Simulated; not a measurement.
# H₂ on a TiAl(101) slab cut from the P4/mmm phase: a line through a two-coordinate scan

One line of a two-coordinate grid on H₂ on a TiAl(101) slab cut from the P4/mmm phase (12 atoms of substrate and one adsorbate in a 2 × 1 cell): distance H13-H14 is varied, at height of the H2 axis above the plane of Al11 = 1.09 Å.

Computed with an electronic-structure code (DFT PBE, scalar-relativistic, plane waves, PAW, unless a step's input says otherwise).

15 further runs of the same task are left out: 15 set aside as unsound or not needed. Runs told in other sessions of the task aren't counted.

## (1) The starting structure

The structure is monoclinic, space group Pm (No. 6). Conventional cell: a = 4.958 Å, b = 5.644 Å, c = 22.687 Å, α = 90.00°, β = 90.00°, γ = 90.00°. Around Ti (site symmetry 1) lie 3 Ti at 2.78 to 2.82 Å and 6 Al at 2.84 to 2.85 Å. Al (site symmetry m) has 3 Al at 2.77 to 2.82 Å and 6 Ti at 2.85 to 2.86 Å in its first shell of neighbours. Around Ti (site symmetry 1) lie 4 Ti at 2.74 to 2.82 Å and 8 Al at 2.84 to 2.91 Å. Around Al (site symmetry m) lie 4 Al at 2.77 to 2.87 Å and 8 Ti at 2.80 to 2.86 Å. Around Ti (site symmetry 1) lie 3 Ti at 2.74 to 2.82 Å and 6 Al at 2.80 to 2.87 Å and 2 H at 2.95 to 2.97 Å. Al (site symmetry m) is surrounded by 2 H at 1.15 Å. Only part of the 10 independent sites is listed.

Structure file:

```cif
data_structure
_symmetry_space_group_name_H-M 'Pm'
_symmetry_Int_Tables_number 6
_cell_length_a 4.9580
_cell_length_b 5.6437
_cell_length_c 22.6872
_cell_angle_alpha 90.000
_cell_angle_beta 90.000
_cell_angle_gamma 90.000
_cell_volume 634.83
loop_
_atom_site_label
_atom_site_type_symbol
_atom_site_symmetry_multiplicity
_atom_site_Wyckoff_symbol
_atom_site_fract_x
_atom_site_fract_y
_atom_site_fract_z
_atom_site_occupancy
Ti1 Ti 2 c 0.67607 0.75000 0.82369 1
Al1 Al 1 b 0.17607 0.50000 0.82369 1
Al2 Al 1 a 0.17607 0.00000 0.82369 1
Ti2 Ti 2 c 0.36235 0.75000 0.72206 1
Al3 Al 1 b 0.85983 0.50000 0.72298 1
Al4 Al 1 a 0.85983 0.00000 0.72298 1
Ti3 Ti 2 c 0.04052 0.75000 0.62399 1
Al5 Al 1 b 0.54347 0.50000 0.61709 1
Al6 Al 1 a 0.54347 0.00000 0.61709 1
H1 H 2 c 0.54347 0.56645 0.56904 1
```

This is the geometry of the first run shown, built on a cell relaxed beforehand with the same method.

## (2) The scan

Atoms count from 1 in the order of the input.

H2 lies flat over one site of a rigid substrate while its bond length and height are varied.

The axes are (1) distance H13-H14: 8 values from 0.650 to 2.650 Å; (2) height of the H2 axis above the plane of Al11: 9 values from 0.45 to 3.60 Å.

Nothing else is relaxed. Points are written as (first, second).

## (3) Grid point (0.750 Å, 1.09 Å)

A dipole layer in the vacuum cancels the field that periodic copies would set up if the slab's two faces differ.

input.yaml

```yaml
crystal:
  lattice:
    - [5.6437148484, 0.0, 0.0]
    - [0.0, 4.9580382202, 0.0]
    - [0.0, 0.0, 22.6871503857]
  atoms:
    - { symbol: Ti, position: [0.0, 0.32392942, 0.1763112569] }
    - { symbol: Ti, position: [0.5, 0.32392942, 0.1763112569] }
    - { symbol: Al, position: [0.25, 0.82392942, 0.1763112569] }
    - { symbol: Al, position: [0.75, 0.82392942, 0.1763112569] }
    - { symbol: Ti, position: [0.0, 0.6376472275, 0.2779350623] }
    - { symbol: Ti, position: [0.5, 0.6376472275, 0.2779350623] }
    - { symbol: Al, position: [0.25, 0.1401678759, 0.27702018] }
    - { symbol: Al, position: [0.75, 0.1401678759, 0.27702018] }
    - { symbol: Ti, position: [0.0, 0.9594831277, 0.376005971] }
    - { symbol: Ti, position: [0.5, 0.9594831277, 0.376005971] }
    - { symbol: Al, position: [0.25, 0.4565330429, 0.3829106008] }
    - { symbol: Al, position: [0.75, 0.4565330429, 0.3829106008] }
    - { symbol: H, position: [0.1835544034, 0.4565330429, 0.4309554184] }
    - { symbol: H, position: [0.3164455966, 0.4565330429, 0.4309554184] }
basis:
  ecutwfc: 420
kpoints:
  mp_grid: { grid: [5, 6, 1] }
hamiltonian:
  xc: pbe
  pseudopotentials: { kind: paw, paw: { folder: soft_1 } }
scf:
  occupations: { method: gaussian, width: 0.1 }
output:
  forces: true
  eigenvalues: true
efield:
  axis: 3
  dipole_correction: true
  ramp_width: 0.04
```

Command:

```console
$ dft run input.yaml --threads 4 --pin off --max-ram 12288MiB --backend cpu --events-out ev --progress --plain --runs-dir out
```

Standard output (excerpt; [...] marks lines left out):

```text
Warning: RAYON_NUM_THREADS=4 ignored (pool sized by the plan → 4); use --threads N
[...]
Pseudopotentials: kind: paw
Pseudopotential: Ti, paw, valence charge 12, recommended cutoff 420 eV (normal), <dir>
Pseudopotential: Al, paw, valence charge 3, recommended cutoff 420 eV (normal), <dir>
Pseudopotential: H, paw, valence charge 1, recommended cutoff 420 eV (normal), <dir>
Functional definition: PBE
[...]
Crystal: 14 atoms, lattice volume = 634.826 Å³
Basis set: ecut = 420 eV, 12453 PW (Γ), exchange–correlation on 80×72×320 points (8 copies of the dense FFT grid, shifted against one another)
Bands: 60, of which v1, the nominal top of the filled ones, is band 46 counted from 1 (45 counted from 0)
Symmetry: 2 space group operations
Space group: Pm (ITA 6), of the structure as read, at distance tolerance 8.6e-5 Å
k-points: 12 of 30 (time reversal used)
[...]
SCF iter   1: F=—  HF=-18253.508345 eV  |F-HF|=—  |Δ(HF+E_count)|=         —  Δρ=4.28e-2  dr2=5.04e1  ethr=3.10e-3  p=-0.000 e·Å  D=-3.98e-7 V/Å  ΔV_dip=0.00 eV  dr2_dipole=5.86e-1  V_vac-E_F(+/−)=7.66/7.66 eV  ⟨swp⟩=7.8  Hψ=3626  notcnv=0
[...]
SCF iter  12: F=-18246.448514 eV  HF=-18246.448514 eV  |F-HF|=1.88e-7  |Δ(HF+E_count)|=   1.14e-6  Δρ=3.02e-6  dr2=6.89e-8  ethr=1.09e-10  p=0.083 e·Å  D=2.36e-2 V/Å  ΔV_dip=-0.53 eV  dr2_dipole=3.16e-9  V_vac-E_F(+/−)=3.66/4.20 eV  ⟨swp⟩=19.2  Hψ=3946  notcnv=0
[...]
SCF converged after 12 iterations
Free energy (F): -18246.448514 eV
[...]
E sigma→0 (E₀):  -18246.407754 eV
Entropy (-TS):   -0.081521 eV (-5.823 meV/atom)
Fermi energy:    0.789017 eV
Dipole field:    D = 0.023521 V/Å  (p = 0.082517 e·Å, saw-weighted, corrected)
Work function:   Φ+ = 3.6646 eV   Φ− = 4.1982 eV
Levels:          The Fermi level and band energies are counted from a zero that moves with the ramp; work functions are not
[...]
--- Forces (eV/Å), atoms counted from 1 ---
  atom   1  Ti    -0.05581293     0.01715178     0.32917098
  atom   2  Ti     0.05581293     0.01715178     0.32917098
  atom   3  Al     0.00000000     0.05114879    -0.24827516
  atom   4  Al     0.00000000     0.02725208    -0.32178664
  atom   5  Ti     0.07688940    -0.02255699     0.15584917
  atom   6  Ti    -0.07688940    -0.02255699     0.15584917
  atom   7  Al     0.00000000    -0.12961588    -0.13301336
  atom   8  Al     0.00000000    -0.06860890     0.02047732
[...]
--- Band table (eV; the first three rows and the last of 12) ---
[...]
```

Run time: 16 s. Hardware: 4 threads of Arm Neoverse V2, shared host; peak memory 1.2 GiB.

Read from this run: work function 3.66 eV (top face), 4.20 eV (bottom face); dipole along +c 0.083 e·Å per cell.

## (4) Grid point (0.919 Å, 1.09 Å)

Edit input.yaml of step 3 so:

```diff
@@ -18,4 +18,4 @@
     - { symbol: Al, position: [0.75, 0.4565330429, 0.3829106008] }
-    - { symbol: H, position: [0.1835544034, 0.4565330429, 0.4309554184] }
-    - { symbol: H, position: [0.3164455966, 0.4565330429, 0.4309554184] }
+    - { symbol: H, position: [0.1685819957, 0.4565330429, 0.4309554184] }
+    - { symbol: H, position: [0.3314180043, 0.4565330429, 0.4309554184] }
 basis:
@@ -32,2 +32,6 @@
   eigenvalues: true
+  write_density: true
+  write_potential: true
+  elf: true
+  volumetric_format: npy
 efield:
```

Command:

```console
$ dft run input.yaml --threads 4 --pin off --max-ram 12288MiB --backend cpu --events-out ev --progress --plain --runs-dir out
```

Standard output:

```text
[... 41 lines left out ...]
SCF 1 converged in 12 iterations: F = -18247.240676 eV  dr2 = 4.09e-8
WARN: The input density's exchange-correlation potential varies sharply where the density is thin. Do not read a vacuum level from v_tot or v_xc, or from such a field of the output density. On a cell that repeats whose density bears no net charge and no dipole along the vacuum's axis use v_es (v_loc + v_h of the components); under efield.dipole_correction with no amplitude use v_es + v_field, which holds any external_charges[].barrier, or the levels of the report's work_function block, which leave it out; under a non-zero efield.amplitude the vacuum is tilted and has no level; on a cell that repeats and bears such a dipole with no correction it is tilted too, and efield.dipole_correction with no amplitude gives each side of its ramp a level where efield: is served; in a cell that repeats whose density bears a net charge (total_charge, or a fill off its count) it is curved and has none; of a slab under crystal.periodic whose density bears no net charge use v_es, which has a level on each side, short of where the two are joined; of another it falls or rises all the way out and has none; of a slab beside external_charges read slab_vacuum_level instead, which it has where they leave it neutral. The grid or the basis barely resolves most such structure, and the values can differ between equally converged runs; as a rule a tighter scf.convergence.dr2_threshold does not remove it. Where the density itself ripples (under the LDA too) a higher basis.ecutwfc lessens it. The files hold the spikes' plane waves up to the density's cutoff. Files: v_tot and the like, and their columns of v_z.tsv (output.write_potential); v_xc and the like, and their columns of v_comp_z.tsv (output.write_potential_components); where files of the output density stand in their place, no point of their own thin density is over the threshold below, and this is of outcome.potential() and, of a run that writes arrays (npy), the arrays of these names. Measured: with its Gaussian average of σ = 0.25 Å subtracted twice, the exchange-correlation potential is over 0.1 eV at 237 of the grid points where the equally averaged density (valence and model cores) is under 1e-3 e/Å³, and 0.141 eV at the most among them, at an averaged density of 1.6e-7 e/Å³. See output.write_potential in the manual, Limitations
SCF converged after 12 iterations
Free energy (F): -18247.240676 eV
Harris-Foulkes:  -18247.240676 eV  (|F-HF|=1.30e-7)
Internal energy: -18247.157942 eV  (E = F + TS)
E sigma→0 (E₀):  -18247.199309 eV
Entropy (-TS):   -0.082734 eV (-5.910 meV/atom)
Fermi energy:    0.754710 eV
Dipole field:    D = 0.019230 V/Å  (p = 0.067463 e·Å, saw-weighted, corrected)
Work function:   Φ+ = 3.7599 eV   Φ− = 4.1962 eV
Levels:          The Fermi level and band energies are counted from a zero that moves with the ramp; work functions are not
--- Per-component energies (eV) ---
  E_band       = -1923.906211
  E_kinetic    = 1853.755883
  E_local      = -57733.305204  (includes V_loc(G=0)·N_el)
  E_nonlocal   = 434.641451
  E_hartree    = 27828.043807
  E_xc         = -938.477576
  E_vxc        = -1067.038766  (∫ρ·V_xc dr)
  E_paw        = -9074.694181  (= ΣΔE_a)
  E_vpaw       = -1068.980063  (= ΣTr[D̂ρ^β])
  E_aug_tail   = -0.002993  (compensation charges beyond the density's cutoff)
  E_efield     = 0.000649  (sawtooth field / dipole correction)
  E_vefield    = 0.930045  (∫n·V_field dr)
  E_ewald      = 19382.880224
  E_smearing   = -0.082734  (= −TS)
  E_closure    = 0.000000  (closes the sum)
  Σ components = -18247.240676   (vs F -18247.240676, Δ=0.00e0)
--- Forces (eV/Å), atoms counted from 1 ---
  atom   1  Ti    -0.04103790     0.02249103     0.34073412
  atom   2  Ti     0.04103790     0.02249103     0.34073412
  atom   3  Al     0.00000000     0.05002917    -0.25925485
  atom   4  Al     0.00000000     0.04023801    -0.32860786
  atom   5  Ti     0.08192368     0.01356097     0.14702745
  atom   6  Ti    -0.08192368     0.01356097     0.14702745
  atom   7  Al     0.00000000    -0.14688266    -0.11042166
  atom   8  Al     0.00000000    -0.08008415     0.00459565
  atom   9  Ti    -0.50550539    -0.00015038    -0.23011996
  atom  10  Ti     0.50550539    -0.00015038    -0.23011996
  atom  11  Al     0.00000000    -0.01628286   -24.52815880
  atom  12  Al     0.00000000    -0.00407109     0.27374913
  atom  13  H     -4.45011793     0.04262555    12.21646486
  atom  14  H      4.45011793     0.04262555    12.21646486
  max |Σ_I F_I| component: 1.15e-4 eV/Å
--- Band table (eV; the first three rows and the last of 12) ---
  k-point 0: bands = ["-56.1334", "-56.0771", "-56.0210", "-55.9642", "-55.7402", "-55.6826", "-32.5837", "-32.5298", "-32.4715", "-32.4633", "-32.4236", "-32.4063", "-32.3801", "-32.3614", "-32.3193", "-32.2653", "-32.1883", "-32.1625", "-32.1056", "-32.0061", "-31.9330", "-31.8851", "-31.8376", "-31.7234", "-10.4563", "-7.5653", "-5.7388", "-4.1090", "-3.4823", "-3.4271", "-2.5041", "-2.4899", "-1.5926", "-1.4904", "-1.4513", "-1.4290", "-1.0295", "-0.9411", "-0.8500", "-0.8101", "-0.2241", "-0.0574", "0.0892", "0.3327", "0.4048", "0.5274", "0.7649", "0.9093", "1.3689", "1.4471", "1.6325", "1.8348", "1.9806", "2.1003", "2.4307", "2.6015", "2.6386", "2.6743", "2.8194", "2.8489"]
  k-point 1: bands = ["-56.1334", "-56.0771", "-56.0210", "-55.9642", "-55.7402", "-55.6826", "-32.5839", "-32.5299", "-32.4716", "-32.4632", "-32.4242", "-32.4064", "-32.3800", "-32.3617", "-32.3199", "-32.2656", "-32.1883", "-32.1622", "-32.1053", "-32.0061", "-31.9330", "-31.8851", "-31.8376", "-31.7234", "-10.4353", "-7.4140", "-5.6438", "-4.1281", "-3.5438", "-3.2651", "-2.6168", "-2.4107", "-2.3701", "-1.8478", "-1.6490", "-1.3641", "-0.8932", "-0.7214", "-0.5931", "-0.4619", "-0.1446", "-0.0395", "0.1576", "0.2707", "0.4134", "0.6613", "0.6758", "1.0273", "1.1018", "1.3309", "1.6097", "1.8407", "1.9271", "2.1863", "2.2283", "2.3662", "2.5961", "2.6639", "2.7778", "2.8955"]
  k-point 2: bands = ["-56.1333", "-56.0771", "-56.0210", "-55.9641", "-55.7402", "-55.6826", "-32.5842", "-32.5301", "-32.4718", "-32.4630", "-32.4253", "-32.4065", "-32.3800", "-32.3624", "-32.3211", "-32.2662", "-32.1883", "-32.1616", "-32.1047", "-32.0061", "-31.9329", "-31.8851", "-31.8375", "-31.7235", "-10.3932", "-7.0023", "-5.5291", "-4.2899", "-3.6751", "-3.1683", "-2.8409", "-2.6522", "-2.3607", "-2.1187", "-1.9926", "-1.0905", "-1.0728", "-0.8053", "-0.5233", "-0.0970", "0.0596", "0.1534", "0.2431", "0.3591", "0.4777", "0.7155", "0.8293", "0.9307", "1.0245", "1.2832", "1.3183", "1.5825", "1.7216", "1.8411", "1.8612", "2.3479", "2.4210", "2.5783", "2.6793", "2.8477"]
  k-point 11: bands = ["-56.1140", "-56.0966", "-56.0014", "-55.9838", "-55.7204", "-55.7026", "-32.5657", "-32.5490", "-32.4458", "-32.4269", "-32.4011", "-32.3828", "-32.3077", "-32.3048", "-32.2865", "-32.2331", "-32.1666", "-32.1417", "-32.1244", "-32.0935", "-32.0310", "-31.8890", "-31.8682", "-31.8521", "-10.3302", "-6.0497", "-5.3923", "-5.1429", "-4.4644", "-3.7622", "-3.0847", "-2.8590", "-2.1250", "-1.6131", "-1.3875", "-0.7860", "-0.6991", "-0.2433", "-0.2265", "-0.1133", "0.0209", "0.3367", "0.5460", "0.6833", "0.7205", "0.8082", "0.8875", "0.9259", "1.1249", "1.1757", "1.2277", "1.3848", "1.4229", "1.4867", "1.5848", "1.7433", "1.8538", "2.0489", "2.2222", "2.5455"]
```

Run time: 22 s. Hardware: 4 threads of Arm Neoverse V2, shared host; peak memory 1.3 GiB.

Read from this run: work function 3.76 eV (top face), 4.20 eV (bottom face); dipole along +c 0.067 e·Å per cell.

Plane-averaged electrostatic potential energy of an electron across the slab, counted from the Fermi level:

z (Å), V (eV) and a bar:
```
     0.00       4.19 ##############################
     0.28       4.19 ##############################
     0.57       4.18 ##############################
     0.85       4.17 ##############################
     1.13       4.14 ##############################
     1.70       3.97 ##############################
     1.99       3.75 #############################
     2.27       3.33 ############################
     2.55       2.53 ###########################
     2.84       1.04 #######################
     3.12      -1.94 #################
     3.40      -6.60 ########
     3.69      -9.45 ##
     4.25      -9.57 #
     4.54      -7.21 ######
     4.82      -2.91 ###############
     5.10      -0.53 ####################
     5.39      -1.75 ##################
     5.67      -5.96 #########
     5.96      -9.15 ##
     6.24     -10.01 
     6.81      -7.71 #####
     7.09      -3.44 ##############
     7.37      -0.69 ####################
     7.66      -1.62 ##################
     7.94      -5.76 #########
     8.22      -9.36 ##
     8.51     -10.20 
     8.79      -9.52 #
     9.36      -4.24 ############
     9.64      -1.44 ##################
     9.93       0.43 ######################
    10.21       2.26 ##########################
    10.49       3.07 ############################
    10.78       3.43 ############################
    11.06       3.60 #############################
    11.34       3.68 #############################
    11.91       3.74 #############################
    12.19       3.75 #############################
    12.48       3.76 #############################
    12.76       3.76 #############################
    13.05       3.76 #############################
    13.33       3.76 #############################
    13.61       3.76 #############################
    13.90       3.76 #############################
    14.46       3.76 #############################
    14.75       3.76 #############################
    15.03       3.76 #############################
    15.31       3.76 #############################
    15.60       3.76 #############################
```

Density in a lattice plane of the grid's cell (edges 5.64 and 22.69 Å, at 0.457 of the third edge), which holds Al and H.

Ten even steps from ' ' (0.00 e/Å³) to '@' (0.92 e/Å³):
```
            
            
            
            
            
            
            
            
            
            
  ++++      
::----::....
..::::..::::
--::::--::::
--::::--....
@@::::@@::::
**....**....
            
            
            
```
Columns run along the first of these edges and rows up along the second, over one cell in 6 and 20 even steps from the bottom left corner. Atoms in the plane (fractional): Al at (0.25, 0.38), Al at (0.75, 0.38), H at (0.17, 0.43), H at (0.33, 0.43).

ELF in the same plane.

Values, 12 rows by 6 columns:
```
0.00 0.00 0.00 0.00 0.00 0.00
0.00 0.00 0.00 0.00 0.00 0.00
0.00 0.00 0.00 0.00 0.00 0.00
0.00 0.00 0.00 0.00 0.00 0.00
0.00 0.00 0.00 0.00 0.00 0.00
0.01 0.02 0.02 0.01 0.08 0.08
0.51 0.95 0.95 0.52 0.53 0.53
0.29 0.56 0.56 0.29 0.56 0.56
0.26 0.36 0.36 0.25 0.35 0.35
0.59 0.19 0.20 0.58 0.20 0.20
0.02 0.16 0.16 0.02 0.17 0.17
0.00 0.00 0.00 0.00 0.00 0.00
```
Columns run along the first of these edges and rows up along the second, over one cell in 6 and 12 even steps from the bottom left corner. Atoms in the plane (fractional): Al at (0.25, 0.38), Al at (0.75, 0.38), H at (0.17, 0.43), H at (0.33, 0.43).

Both are smooth fields of the valence electrons: close to the nuclei they are not physical.

Maxima of ELF outside the ion cores: 1.00 at H; 0.90 beside Al, off the lines to its neighbours, 1.2 Å from Al; 0.73 on the Al–Al line, 1.2 Å from Al.

## (5) Grid point (1.181 Å, 1.09 Å)

Edit input.yaml of step 4 so:

```diff
@@ -18,4 +18,4 @@
     - { symbol: Al, position: [0.75, 0.4565330429, 0.3829106008] }
-    - { symbol: H, position: [0.1685819957, 0.4565330429, 0.4309554184] }
-    - { symbol: H, position: [0.3314180043, 0.4565330429, 0.4309554184] }
+    - { symbol: H, position: [0.1453703339, 0.4565330429, 0.4309554184] }
+    - { symbol: H, position: [0.3546296661, 0.4565330429, 0.4309554184] }
 basis:
@@ -32,6 +32,2 @@
   eigenvalues: true
-  write_density: true
-  write_potential: true
-  elf: true
-  volumetric_format: npy
 efield:
```

Command:

```console
$ dft run input.yaml --threads 4 --pin off --max-ram 12288MiB --backend cpu --events-out ev --progress --plain --runs-dir out
```

Standard output (excerpt; [...] marks lines left out):

```text
Warning: RAYON_NUM_THREADS=4 ignored (pool sized by the plan → 4); use --threads N
[...]
Pseudopotentials: kind: paw
Pseudopotential: Ti, paw, valence charge 12, recommended cutoff 420 eV (normal), <dir>
Pseudopotential: Al, paw, valence charge 3, recommended cutoff 420 eV (normal), <dir>
Pseudopotential: H, paw, valence charge 1, recommended cutoff 420 eV (normal), <dir>
Functional definition: PBE
[...]
Crystal: 14 atoms, lattice volume = 634.826 Å³
Basis set: ecut = 420 eV, 12453 PW (Γ), exchange–correlation on 80×72×320 points (8 copies of the dense FFT grid, shifted against one another)
Bands: 60, of which v1, the nominal top of the filled ones, is band 46 counted from 1 (45 counted from 0)
Symmetry: 2 space group operations
Space group: Pm (ITA 6), of the structure as read, at distance tolerance 8.6e-5 Å
k-points: 12 of 30 (time reversal used)
[...]
SCF converged after 11 iterations
Free energy (F): -18248.492753 eV
[...]
E sigma→0 (E₀):  -18248.451785 eV
Entropy (-TS):   -0.081936 eV (-5.853 meV/atom)
Fermi energy:    0.686236 eV
Dipole field:    D = 0.011225 V/Å  (p = 0.039379 e·Å, saw-weighted, corrected)
Work function:   Φ+ = 3.9384 eV   Φ− = 4.1931 eV
Levels:          The Fermi level and band energies are counted from a zero that moves with the ramp; work functions are not
[...]
--- Forces (eV/Å), atoms counted from 1 ---
  atom   1  Ti    -0.02290714     0.02865810     0.35209016
  atom   2  Ti     0.02290714     0.02865810     0.35209016
  atom   3  Al     0.00000000     0.03993893    -0.27769303
  atom   4  Al     0.00000000     0.04417742    -0.33322707
  atom   5  Ti     0.09842872     0.06165886     0.10422158
  atom   6  Ti    -0.09842872     0.06165886     0.10422158
  atom   7  Al     0.00000000    -0.14627154    -0.05487866
  atom   8  Al     0.00000000    -0.08879989    -0.01004293
[...]
--- Band table (eV; the first three rows and the last of 12) ---
[...]
```

It took 16 s on 4 threads of Arm Neoverse V2, shared host; peak memory 1.2 GiB.

This gives work function 3.94 eV (top face), 4.19 eV (bottom face); dipole along +c 0.039 e·Å per cell.

[end of part 1 of 2]
